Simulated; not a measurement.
# CH7BOSi: single points with varied inputs

How do the results and run time of CH7BOSi respond when the settings are drawn wide?

Method: the settings change from run to run; program: unnamed code, Gaussian basis.

### Step 1. The geometry

An earlier PBE0-D4 in a triple-zeta def2 set relaxation fixed the geometry.

SMILES `BOC[SiH3]`, 11 atoms, charge 0, spin multiplicity 1.

Atoms are counted from 1 here; the program's logs count them from 0.

Bond lengths: B1–O2 1.340 Å, B1–H5 1.196 Å, B1–H6 1.203 Å, O2–C3 1.424 Å, C3–Si4 1.893 Å, C3–H7 1.094 Å, C3–H8 1.097 Å, Si4–H9 1.486 Å, Si4–H10 1.484 Å, Si4–H11 1.488 Å. Angles: O2–B1–H5 116.8°, O2–B1–H6 120.2°, H5–B1–H6 123.1°, B1–O2–C3 122.3°, O2–C3–Si4 110.3°, O2–C3–H7 107.9°, O2–C3–H8 110.5°, Si4–C3–H7 110.0°, Si4–C3–H8 110.4°, H7–C3–H8 107.6°, C3–Si4–H9 109.3°, C3–Si4–H10 110.2°, C3–Si4–H11 108.5°, H9–Si4–H10 109.5°, H9–Si4–H11 109.6°, H10–Si4–H11 109.6°.

Coordinates:

```
B    -0.2447    1.8802    0.8675
O     0.4903    1.0736    0.0893
C     0.6011   -0.3246    0.3343
Si   -0.2108   -1.3039   -1.0677
H    -0.2837    3.0356    0.5609
H    -0.8247    1.4344    1.8229
H     1.6652   -0.5728    0.3957
H     0.1441   -0.5837    1.2968
H    -1.6565   -0.9669   -1.1305
H     0.4329   -0.9737   -2.3639
H    -0.0479   -2.7551   -0.7845
```

### Step 2. SVWN5/cc-pVDZ

This run has charge -1, multiplicity 2, coordinates scaled by 1.05, high accuracy, the search for lower states set to light.

Input file in.yaml:

```yaml
crystal:
  periodic: [false, false, false]
  atoms:
    - {symbol: B, position_ang: [-0.256946, 1.974161, 0.910902]}
    - {symbol: O, position_ang: [0.514863, 1.127264, 0.093753]}
    - {symbol: C, position_ang: [0.631205, -0.340861, 0.350992]}
    - {symbol: Si, position_ang: [-0.221349, -1.369064, -1.121134]}
    - {symbol: H, position_ang: [-0.297896, 3.187331, 0.588923]}
    - {symbol: H, position_ang: [-0.865925, 1.506099, 1.914086]}
    - {symbol: H, position_ang: [1.748413, -0.601396, 0.415520]}
    - {symbol: H, position_ang: [0.151320, -0.612924, 1.361596]}
    - {symbol: H, position_ang: [-1.739378, -1.015262, -1.187073]}
    - {symbol: H, position_ang: [0.454518, -1.022348, -2.482054]}
    - {symbol: H, position_ang: [-0.050259, -2.892851, -0.823774]}
basis:
  gaussian: {orbitals: cc-pVDZ}
total_charge: -1
magnetization: {spin_polarized: true, initial_magnetization: 1}
hamiltonian: {xc: {name: SVWN5}}
accuracy: high
scf: {lower_state_search: light}
output: {forces: true}
```

On the command line:

```bash
dft run in.yaml --threads 2 --pin off --events-out ev --progress --plain --max-ram 4352MiB
```

Log, cut to the lines that bear on the results:

```text
Functional definition: SVWN5
  name "SVWN5"
  cite "Dirac, Proc. Camb. Phil. Soc. 26, 376 (1930) doi:10.1017/S0305004100016108"
  cite "Slater, Phys. Rev. 81, 385 (1951) doi:10.1103/PhysRev.81.385"
  cite "Vosko, Wilk & Nusair, Can. J. Phys. 58, 1200 (1980) doi:10.1139/p80-159"
[...]
2284 factors; integrals over basis functions are off by at most 3.8e-9 eV
[...]
mean field -11685.35859453 eV, -429.4290077285 hartree, gradient 3.5e-8 eV, S^2 0.751712; 6 other end points of the search recorded, 0 dependent functions left out
[...]
reference -11685.35859823 eV, -429.4290078644 hartree; 21, 20 occupied and 74, 75 virtual orbitals, 2284 factors
Total energy: -11685.35859823 eV, -429.4290078644 hartree
Atom 0 at    -0.256946     1.974161     0.910902 Å, force    -0.571619    -0.042365     0.482350 eV/Å
Atom 1 at     0.514863     1.127264     0.093753 Å, force     0.771638    -2.498518     0.335040 eV/Å
Atom 2 at     0.631205    -0.340861     0.350992 Å, force    -0.209035     2.210626    -0.369449 eV/Å
Atom 3 at    -0.221349    -1.369064    -1.121134 Å, force    -0.126859    -0.100879     0.386492 eV/Å
Atom 4 at    -0.297896     3.187331     0.588923 Å, force    -0.039766    -0.556045    -0.065579 eV/Å
Atom 5 at    -0.865925     1.506099     1.914086 Å, force     0.351869     0.176730    -0.314247 eV/Å
Atom 6 at     1.748413    -0.601396     0.415520 Å, force    -0.920473     0.191044    -0.136564 eV/Å
Atom 7 at     0.151320    -0.612924     1.361596 Å, force     0.242334     0.229782    -0.825548 eV/Å
Atom 8 at    -1.739378    -1.015262    -1.187073 Å, force     0.596143    -0.053644     0.240045 eV/Å
Atom 9 at     0.454518    -1.022348    -2.482054 Å, force     0.045857    -0.092978     0.565009 eV/Å
Atom 10 at    -0.050259    -2.892851    -0.823774 Å, force    -0.140090     0.536247    -0.297547 eV/Å
Dipole moment:     0.374749    -0.980525    -0.298905 e Å
```

Wall time 7.5 s (2 threads of Arm Neoverse V1, shared host); peak memory 0.33 GiB.

Largest force 2.636 eV/Å, ⟨S²⟩ 0.752.

### Step 3. PBE/def2-TZVPP

This run has D3(BJ) dispersion, high accuracy.

Input file in.yaml:

```yaml
crystal:
  periodic: [false, false, false]
  atoms:
    - {symbol: B, position_ang: [-0.244710, 1.880153, 0.867526]}
    - {symbol: O, position_ang: [0.490345, 1.073585, 0.089289]}
    - {symbol: C, position_ang: [0.601148, -0.324629, 0.334278]}
    - {symbol: Si, position_ang: [-0.210809, -1.303870, -1.067747]}
    - {symbol: H, position_ang: [-0.283711, 3.035553, 0.560879]}
    - {symbol: H, position_ang: [-0.824690, 1.434380, 1.822939]}
    - {symbol: H, position_ang: [1.665156, -0.572758, 0.395733]}
    - {symbol: H, position_ang: [0.144115, -0.583737, 1.296758]}
    - {symbol: H, position_ang: [-1.656550, -0.966916, -1.130546]}
    - {symbol: H, position_ang: [0.432874, -0.973665, -2.363861]}
    - {symbol: H, position_ang: [-0.047865, -2.755096, -0.784547]}
basis:
  gaussian: {orbitals: def2-TZVPP}
hamiltonian: {xc: {name: PBE}, dispersion: d3bj}
accuracy: high
output: {forces: true}
```

Same command.

Log, cut to the lines that bear on the results:

```text
Functional definition: PBE
  name "PBE"
  cite "Perdew, Burke & Ernzerhof, Phys. Rev. Lett. 77, 3865 (1996) doi:10.1103/PhysRevLett.77.3865"
  parent pbe
[...]
4161 factors; integrals over basis functions are off by at most 3.7e-8 eV
[...]
mean field -11744.79611469 eV, -431.6132963063 hartree, gradient 1.8e-8 eV, S^2 0.000000; 0 other end points of the search recorded, 0 dependent functions left out
[...]
reference -11744.79611934 eV, -431.6132964771 hartree; 20, 20 occupied and 213, 213 virtual orbitals, 4161 factors
Total energy: -11744.99086262 eV, -431.6204531607 hartree
Atom 0 at    -0.244710     1.880153     0.867526 Å, force    -0.216856     0.235384     0.221377 eV/Å
Atom 1 at     0.490345     1.073585     0.089289 Å, force     0.227316     0.233469    -0.347892 eV/Å
Atom 2 at     0.601148    -0.324629     0.334278 Å, force     0.006126    -0.279295     0.012941 eV/Å
Atom 3 at    -0.210809    -1.303870    -1.067747 Å, force    -0.021785    -0.049315    -0.040194 eV/Å
Atom 4 at    -0.283711     3.035553     0.560879 Å, force     0.008496     0.118146    -0.049485 eV/Å
Atom 5 at    -0.824690     1.434380     1.822939 Å, force    -0.059362    -0.057374     0.103189 eV/Å
Atom 6 at     1.665156    -0.572758     0.395733 Å, force     0.216408    -0.059004     0.006254 eV/Å
Atom 7 at     0.144115    -0.583737     1.296758 Å, force    -0.097236    -0.067019     0.206228 eV/Å
Atom 8 at    -1.656550    -0.966916    -1.130546 Å, force    -0.140952     0.034708    -0.006441 eV/Å
Atom 9 at     0.432874    -0.973665    -2.363861 Å, force     0.062486     0.033917    -0.131331 eV/Å
Atom 10 at    -0.047865    -2.755096    -0.784547 Å, force     0.015359    -0.143616     0.025353 eV/Å
Dipole moment:     0.081606    -0.287858     0.085028 e Å
```

Run time: 26 s. Hardware: 2 threads of Arm Neoverse V1, shared host; peak memory 1.4 GiB.

Largest force 0.477 eV/Å, dipole 1.49 D.

### Step 4. LC-wPBE/def2-mTZVPP

Options: multiplicity 3, coordinates scaled by 1.05, density fitting with cc-pVTZ-jkfit, a point charge of 2.00 e beside it.

Input file in.yaml:

```yaml
crystal:
  periodic: [false, false, false]
  atoms:
    - {symbol: B, position_ang: [-0.256946, 1.974161, 0.910902]}
    - {symbol: O, position_ang: [0.514863, 1.127264, 0.093753]}
    - {symbol: C, position_ang: [0.631205, -0.340861, 0.350992]}
    - {symbol: Si, position_ang: [-0.221349, -1.369064, -1.121134]}
    - {symbol: H, position_ang: [-0.297896, 3.187331, 0.588923]}
    - {symbol: H, position_ang: [-0.865925, 1.506099, 1.914086]}
    - {symbol: H, position_ang: [1.748413, -0.601396, 0.415520]}
    - {symbol: H, position_ang: [0.151320, -0.612924, 1.361596]}
    - {symbol: H, position_ang: [-1.739378, -1.015262, -1.187073]}
    - {symbol: H, position_ang: [0.454518, -1.022348, -2.482054]}
    - {symbol: H, position_ang: [-0.050259, -2.892851, -0.823774]}
basis:
  gaussian: {orbitals: def2-mTZVPP, fitting: {mean_field: cc-pVTZ-jkfit}, point_charges: [{charge: 2.00, position_ang: [4.331, 0.938, 0.767]}]}
magnetization: {spin_polarized: true, initial_magnetization: 2}
hamiltonian: {xc: {name: LC-wPBE}}
output: {forces: true}
```

The command is unchanged.

Log, cut to the lines that bear on the results:

```text
Functional definition: LC-wPBE
  name "LC-wPBE"
  cite "Vydrov & Scuseria, J. Chem. Phys. 125, 234109 (2006) doi:10.1063/1.2409292"
  cite "Heyd & Scuseria, J. Chem. Phys. 120, 7274 (2004) doi:10.1063/1.1668634"
  cite "Ernzerhof & Perdew, J. Chem. Phys. 109, 3313 (1998) doi:10.1063/1.476928"
  cite "Perdew, Burke & Ernzerhof, Phys. Rev. Lett. 77, 3865 (1996) doi:10.1103/PhysRevLett.77.3865"
  parent pbe
[...]
568 factors; integrals over basis functions are off by at most 2.6e-1 eV
568 factors; integrals over basis functions are off by at most 3.9e-5 eV
[...]
mean field -11743.24334029 eV, -431.5562328996 hartree, gradient 2.5e-5 eV, S^2 2.007356; 2 other end points of the search recorded, 0 dependent functions left out
[...]
reference -11743.24334030 eV, -431.5562329000 hartree; 21, 19 occupied and 103, 105 virtual orbitals, 568 factors
[...]
Atom 1 at     0.514863     1.127264     0.093753 Å, force    -0.381808    -1.681134     1.271707 eV/Å
Atom 2 at     0.631205    -0.340861     0.350992 Å, force    -0.224470     0.266403    -0.051873 eV/Å
Atom 3 at    -0.221349    -1.369064    -1.121134 Å, force    -0.588551    -0.395535    -0.437071 eV/Å
Atom 4 at    -0.297896     3.187331     0.588923 Å, force    -0.818776    -0.108458     0.662490 eV/Å
Atom 5 at    -0.865925     1.506099     1.914086 Å, force    -0.396117     0.734973    -0.035357 eV/Å
Atom 6 at     1.748413    -0.601396     0.415520 Å, force    -1.105378     0.306234     0.000909 eV/Å
Atom 7 at     0.151320    -0.612924     1.361596 Å, force     0.838118     0.470447    -1.509484 eV/Å
Atom 8 at    -1.739378    -1.015262    -1.187073 Å, force     1.445999    -0.185179     0.203847 eV/Å
Atom 9 at     0.454518    -1.022348    -2.482054 Å, force    -0.394155    -0.168639     1.278133 eV/Å
Atom 10 at    -0.050259    -2.892851    -0.823774 Å, force    -0.000114     1.391101    -0.121599 eV/Å
Dipole moment:    -0.814334    -0.435128    -0.076211 e Å
```

Wall time 6.5 s (2 threads of Arm Neoverse V1, shared host); peak memory 0.29 GiB.

Largest force 2.749 eV/Å, dipole 4.45 D, ⟨S²⟩ 2.007.

### Step 5. BHLYP/pcseg-2

Options: charge +1, multiplicity 2, a grid of angular degree 11, finite nuclei, the search for lower states set to off.

Input file in.yaml:

```yaml
crystal:
  periodic: [false, false, false]
  atoms:
    - {symbol: B, position_ang: [-0.244710, 1.880153, 0.867526]}
    - {symbol: O, position_ang: [0.490345, 1.073585, 0.089289]}
    - {symbol: C, position_ang: [0.601148, -0.324629, 0.334278]}
    - {symbol: Si, position_ang: [-0.210809, -1.303870, -1.067747]}
    - {symbol: H, position_ang: [-0.283711, 3.035553, 0.560879]}
    - {symbol: H, position_ang: [-0.824690, 1.434380, 1.822939]}
    - {symbol: H, position_ang: [1.665156, -0.572758, 0.395733]}
    - {symbol: H, position_ang: [0.144115, -0.583737, 1.296758]}
    - {symbol: H, position_ang: [-1.656550, -0.966916, -1.130546]}
    - {symbol: H, position_ang: [0.432874, -0.973665, -2.363861]}
    - {symbol: H, position_ang: [-0.047865, -2.755096, -0.784547]}
basis:
  gaussian: {orbitals: pcseg-2, final_grid: {core_spheres: 5, valence_spheres: 4, degree: 11}, nuclear_model: gaussian}
total_charge: 1
magnetization: {spin_polarized: true, initial_magnetization: 1}
hamiltonian: {xc: {name: BHLYP}}
scf: {lower_state_search: off}
output: {forces: true}
```

Same command.

Log, cut to the lines that bear on the results:

```text
Functional definition: BHLYP
  name "BHLYP"
  cite "Becke, J. Chem. Phys. 98, 1372 (1993) doi:10.1063/1.464304"
  cite "Becke, Phys. Rev. A 38, 3098 (1988) doi:10.1103/PhysRevA.38.3098"
  cite "Lee, Yang & Parr, Phys. Rev. B 37, 785 (1988) doi:10.1103/PhysRevB.37.785"
[...]
1239 factors; their error is unknown
[...]
mean field -11741.51109558 eV, -431.4925740804 hartree, gradient 4.3e-6 eV, S^2 0.758083; 0 other end points of the search recorded, 0 dependent functions left out
[...]
reference -11741.51132738 eV, -431.4925825989 hartree; 20, 19 occupied and 202, 203 virtual orbitals, 1239 factors
Total energy: -11741.51132738 eV, -431.4925825989 hartree
Atom 0 at    -0.244710     1.880153     0.867526 Å, force    -2.405490     2.552114     2.117603 eV/Å
Atom 1 at     0.490345     1.073585     0.089289 Å, force     1.929050    -5.352957    -1.446726 eV/Å
Atom 2 at     0.601148    -0.324629     0.334278 Å, force     1.361744     4.747211     3.174010 eV/Å
Atom 3 at    -0.210809    -1.303870    -1.067747 Å, force    -1.679914    -1.967469    -3.264882 eV/Å
Atom 4 at    -0.283711     3.035553     0.560879 Å, force     0.154453    -0.626202     0.083374 eV/Å
Atom 5 at    -0.824690     1.434380     1.822939 Å, force     0.368611     0.053412    -0.531696 eV/Å
Atom 6 at     1.665156    -0.572758     0.395733 Å, force    -0.060410    -0.299639    -1.135221 eV/Å
Atom 7 at     0.144115    -0.583737     1.296758 Å, force    -0.551471    -0.116374    -0.585354 eV/Å
Atom 8 at    -1.656550    -0.966916    -1.130546 Å, force     0.487514     0.245428     0.451861 eV/Å
Atom 9 at     0.432874    -0.973665    -2.363861 Å, force     0.119061     0.221985     0.620242 eV/Å
Atom 10 at    -0.047865    -2.755096    -0.784547 Å, force     0.276853     0.542492     0.516789 eV/Å
Dipole moment:     0.118741    -0.262386     0.262520 e Å
Checks for a lower state left out: stability, starts, cluster_reference, orbital_swaps, neighbouring_geometries, increment
```

Wall time 10 s (2 threads of Arm Neoverse V1, shared host); peak memory 0.57 GiB.

Largest force 5.871 eV/Å, ⟨S²⟩ 0.758.

(Part 1 of 2 ends here.)
